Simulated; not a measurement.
# BAs: response to strain

BAs is deformed so: equal xx and yy strain of -3 %. What stress and forces result, by LAPW, PAW and all-electron datasets made for the crystal?

Computed with an electronic-structure code (DFT LDA, scalar-relativistic, unless a step's input says otherwise).

## Step 1: The system as given

It takes space group F-43m (No. 216, cubic). The conventional cell has a = 4.777 Å, b = 4.777 Å, c = 4.777 Å, α = 90.00°, β = 90.00°, γ = 90.00°. B (site symmetry -43m) is surrounded by 4 As at 2.07 Å. As (site symmetry -43m) has 4 B at 2.07 Å as nearest neighbours.

As a file:

```xyz
2
Lattice="0.0000 2.3885 2.3885 2.3885 0.0000 2.3885 2.3885 2.3885 0.0000" Properties=species:S:1:pos:R:3 pbc="T T T"
B     0.0000    0.0000    0.0000
As    3.5827    3.5827    3.5827
```

Atoms are numbered in the order of the input: B1, As2.

## Step 2: After the deformation

Space group F-43m before, I-4m2 after.

## Step 3: All-electron LAPW

input.yaml

```yaml
crystal:
  lattice:
    - [0.0, 2.316845, 2.3885]
    - [2.316845, 0.0, 2.3885]
    - [2.316845, 2.316845, 0.0]
  atoms:
    - { symbol: B, position: [0.0, 0.0, 0.0] }
    - { symbol: As, position: [0.75, 0.75, 0.75] }
kpoints:
  mp_grid: { grid: [15, 15, 15] }
  band_path:
    path:
      - [0.0, 0.0, 0.0]
      - [0.5, 0.0, 0.5]
      - [0.75, 0.25, 0.5]
      - [0.5, 0.5, 0.5]
      - [0.0, 0.0, 0.0]
      - [0.5, 0.5, 0.0]
      - [0.6323875, 0.6323875, 0.264775]
      - [0.3676125, 0.3676125, 0.735225]
      - [0.0, 0.0, 0.0]
    npoints: 5
scf:
  occupations: { method: fermi_dirac, width: 0.03 }
hamiltonian:
  xc: lda
  pseudopotentials: { kind: all_electron, lapw: { basis_error: 0.00025 } }
output:
  forces: true
  stress: true
  eigenvalues: true
```

On the command line:

```bash
$ dft run input.yaml --threads 1 --pin off --max-ram 3072MiB --backend cpu --events-out ev --progress --plain --runs-dir out
```

The log of the run, cut to the lines that bear on the results:

```text
LAPW: plane waves up to 10.164 Å⁻¹, error target 2.5e-4 eV per atom; small_component_spin mean_spin; B in spheres of 0.843 Å, 5 of its electrons in bands, Dirac shells []; As in spheres of 1.184 Å, 23 of its electrons in bands, Dirac shells []
[...]
Pseudopotentials: kind: all_electron
Pseudopotential: B, LAPW, valence charge 5, Koelling and Harmon's equation, gaussian nucleus
Pseudopotential: As, LAPW, valence charge 23, Koelling and Harmon's equation, gaussian nucleus
Functional definition: SPW92
[...]
Crystal: 2 atoms, lattice volume = 25.642 Å³
Basis set: ecut = 393.6341663438925 eV, 475 PW (Γ), exchange–correlation at level 2
Bands: 18, of which v1, the nominal top of the filled ones, is band 14 counted from 1 (13 counted from 0)
Symmetry: 8 space group operations
Space group: I-4m2 (ITA 119), of the structure as read, at distance tolerance 2.9e-5 Å
k-points: 288 of 3375 (time reversal used)
[...]
SCF iter   1: F=—  HF=-62112.547933 eV  |F-HF|=—  |Δ(HF+E_count)|=         —  Δρ=8.08e-2  dr2=2.17e0  ethr=7.74e-3  ⟨swp⟩=2.0  Hψ=34287  notcnv=0
[...]
the basis was enlarged: its passes take 132.8 KiB over the memory plan, 1 of 1 planned eigensolver slots
[...]
SCF iter   7: F=-62111.722525 eV  HF=-62111.722525 eV  |F-HF|=2.91e-11  |Δ(HF+E_count)|=   8.20e-8  Δρ=2.94e-6  dr2=1.07e-9  ethr=2.56e-9  ⟨swp⟩=2.0  Hψ=13536  notcnv=0
[...]
NSCF: frozen V_eff on 41 k-points
SCF converged after 7 iterations
Free energy (F): -62111.722525 eV
[...]
E sigma→0 (E₀):  -62111.722525 eV
Fermi energy:    12.993249 eV
[...]
--- Forces (eV/Å), atoms counted from 1 ---
  atom   1  B     -0.00000000    -0.00000000     0.00000000
  atom   2  As     0.00000000    -0.00000000     0.00000000
[...]
--- Stress (GPa, compression-positive) ---
        7.455286       0.000000       0.000000
        0.000000       7.455286       0.000000
        0.000000       0.000000       0.436535
  P = ⅓ Tr σ = 5.1157 GPa (51.157 kbar)
--- Band table (eV; the first three rows and the last of 288) ---
  k-point 0: bands = ["-171.9786", "-158.9430", "-115.8991", "-115.8991", "-115.8948", "-23.4997", "-23.4954", "-23.4954", "-23.4686", "-23.4668", "-3.4745", "12.2676", "12.5844", "12.5844", "15.7555", "15.7555", "15.9507", "17.9068"]
[...]
```

Run time: 77 s. Hardware: 1 thread of Arm Neoverse V2, shared host; peak memory 0.69 GiB.

Result: pressure 5.12 GPa; gap 0.84 eV, indirect from Γ to Γ–X.

## Step 4: PAW with frozen cores

input.yaml

```yaml
crystal:
  lattice:
    - [0.0, 2.316845, 2.3885]
    - [2.316845, 0.0, 2.3885]
    - [2.316845, 2.316845, 0.0]
  atoms:
    - { symbol: B, position: [0.0, 0.0, 0.0] }
    - { symbol: As, position: [0.75, 0.75, 0.75] }
kpoints:
  mp_grid: { grid: [15, 15, 15] }
scf:
  occupations: { method: fermi_dirac, width: 0.03 }
hamiltonian:
  xc: lda
  pseudopotentials: { kind: paw }
output:
  forces: true
  stress: true
  eigenvalues: true
  efg: { contact_densities: true }
```

On the command line:

```bash
$ dft run input.yaml --threads 1 --pin off --max-ram 3072MiB --backend cpu --events-out ev --progress --plain --runs-dir out
```

The log of the run, cut to the lines that bear on the results:

```text
[...]
Pseudopotentials: kind: paw
Pseudopotential: B, paw, valence charge 3, recommended cutoff 420 eV (normal)
Pseudopotential: As, paw, valence charge 15, recommended cutoff 420 eV (normal)
[... 1 set-up line as earlier in the session ...]
[...]
Crystal: 2 atoms, lattice volume = 25.642 Å³
Basis set: ecut = 420 eV, 531 PW (Γ)
Bands: 13, of which v1, the nominal top of the filled ones, is band 9 counted from 1 (8 counted from 0)
[... 2 set-up lines as earlier in the session ...]
k-points: 288 of 3375 (time reversal used)
[...]
SCF iter   1: F=—  HF=-4923.509186 eV  |F-HF|=—  |Δ(HF+E_count)|=         —  Δρ=7.36e-3  dr2=1.33e-2  ethr=1.77e-3  ⟨swp⟩=5.9  Hψ=21295  notcnv=0
[...]
--- Forces (eV/Å), atoms counted from 1 ---
  atom   1  B     -0.00000000     0.00000000     0.00000000
  atom   2  As    -0.00000000    -0.00000000     0.00000000
[...]
--- Stress (GPa, compression-positive) ---
        7.455824      -0.000000       0.000000
        0.000000       7.455824       0.000000
        0.000000       0.000000       0.438623
  P = ⅓ Tr σ = 5.1168 GPa (51.168 kbar)
--- PAW observables at the nuclei: V_zz in 10²¹ V/m², potentials from the cell's mean, atoms counted from 1 ---
  atom   1  B  V_zz =    +0.043808   η = 0.0000   by run symmetry: allowed
            electrostatic potential = -327.980830 V   contact ρ = 475.488203 e/Å³
  atom   2  As V_zz =    +0.391567   η = 0.0000   by run symmetry: allowed
            electrostatic potential = -4517.241995 V   contact ρ = 234333.098700 e/Å³
--- Band table (eV; the first three rows and the last of 288) ---
  k-point 0: bands = ["-24.1569", "-24.1523", "-24.1523", "-24.1264", "-24.1243", "-4.1210", "11.6247", "11.9414", "11.9414", "15.1106", "15.1106", "15.3058", "17.2609"]
[...]
```

It took 8 s on 1 thread of Arm Neoverse V2, shared host; peak memory 0.41 GiB.

Result: pressure 5.12 GPa; gap on the k mesh 0.84 eV (an odd mesh misses the zone boundary); Vzz B1 0.04 (η = 0.00), As2 0.39 (η = 0.00) (10²¹ V/m²).

## Step 5: All-electron PAW on datasets made for the crystal

input.yaml, as its differences from that of step 4:

```diff
@@ -14,3 +14,3 @@
   xc: lda
-  pseudopotentials: { kind: paw }
+  pseudopotentials: { kind: all_electron, datasets: crystal }
 output:
```

On the command line:

```bash
$ dft run input.yaml --threads 1 --pin off --max-ram 3072MiB --backend cpu --events-out ev --progress --plain --runs-dir out
```

The log of the run, cut to the lines that bear on the results:

```text
[...]
[... 1 set-up line as earlier in the session ...]
Pseudopotential: B, paw, valence charge 3, recommended cutoff 260 eV (normal), Koelling and Harmon's equation, gaussian nucleus
Pseudopotential: As, paw, valence charge 23, recommended cutoff 260 eV (normal), Koelling and Harmon's equation, gaussian nucleus
[... 1 set-up line as earlier in the session ...]
[...]
Crystal: 2 atoms, lattice volume = 25.642 Å³
Basis set: ecut = 260 eV, 259 PW (Γ)
Bands: 8, of which v1, the nominal top of the filled ones, is band 4 counted from 1 (3 counted from 0)
[... 2 set-up lines as earlier in the session ...]
k-points: 288 of 3375 (time reversal used)
[...]
SCF iter   1: F=—  HF=-62112.314603 eV  |F-HF|=—  |Δ(HF+E_count)|=         —  Δρ=8.46e-2  dr2=2.23e0  ethr=3.01e-2  ⟨swp⟩=3.0  Hψ=15684  notcnv=0
[...]
--- Forces (eV/Å), atoms counted from 1 ---
  atom   1  B     -0.00000000     0.00000000    -0.00000000
  atom   2  As     0.00000000    -0.00000000     0.00000000
[...]
--- Stress (GPa, compression-positive) ---
        7.453835       0.000000       0.000000
        0.000000       7.453835       0.000000
        0.000000       0.000000       0.435150
  P = ⅓ Tr σ = 5.1143 GPa (51.143 kbar)
  It holds what live shells' own plane waves past their cutoff add
--- PAW observables at the nuclei: V_zz in 10²¹ V/m², potentials from the cell's mean, atoms counted from 1 ---
  atom   1  B  V_zz =    +0.040180   η = 0.0000   by run symmetry: allowed
            electrostatic potential = -326.008257 V   contact ρ = 475.521237 e/Å³
  atom   2  As V_zz =    +0.395397   η = 0.0000   by run symmetry: allowed
            electrostatic potential = -4513.666205 V   contact ρ = 234400.284693 e/Å³
--- Band table (eV; the first three rows and the last of 288) ---
  k-point 0: bands = ["-3.4745", "12.2676", "12.5843", "12.5843", "15.7555", "15.7555"]
[...]
```

Wall time 17 s (1 thread of Arm Neoverse V2, shared host); peak memory 0.55 GiB.

This run gives: pressure 5.11 GPa; gap on the k mesh 0.84 eV (an odd mesh misses the zone boundary); Vzz B1 0.04 (η = 0.00), As2 0.40 (η = 0.00) (10²¹ V/m²).

## Step 6: Side by side

Stress (GPa, compression positive):

```tsv
method	xx	yy	zz	yz	xz	xy
LAPW	7.46	7.46	0.44	0.00	0.00	0.00
PAW	7.46	7.46	0.44	0.00	0.00	0.00
crystal datasets	7.45	7.45	0.44	0.00	0.00	0.00
```

| method | pressure (GPa) | gap on the k mesh (eV) | Vzz B1 (10²¹ V/m²) | Vzz As2 (10²¹ V/m²) | SCF cycles, all passes |
| --- | --- | --- | --- | --- | --- |
| LAPW | 5.12 | 0.84 | – | – | 7 |
| PAW | 5.12 | 0.84 | 0.04 | 0.39 | 6 |
| crystal datasets | 5.11 | 0.84 | 0.04 | 0.40 | 7 |

## Step 7: Outcome

```
                                 quantity                                           value
                                 pressure  LAPW 5.12, PAW 5.12, crystal datasets 5.11 GPa
largest shear or deviatoric stress (LAPW)                                        4.68 GPa
```

**Reading.** The largest part of the stress beyond the pressure is 4.68 GPa in size, in the zz component; the atoms are carried along and not relaxed. No run of the undeformed cell stands beside it, so the pressure holds what the given cell had before the change. PAW: stress within 0.01 GPa of LAPW. Crystal datasets: stress within 0.01 GPa of LAPW.
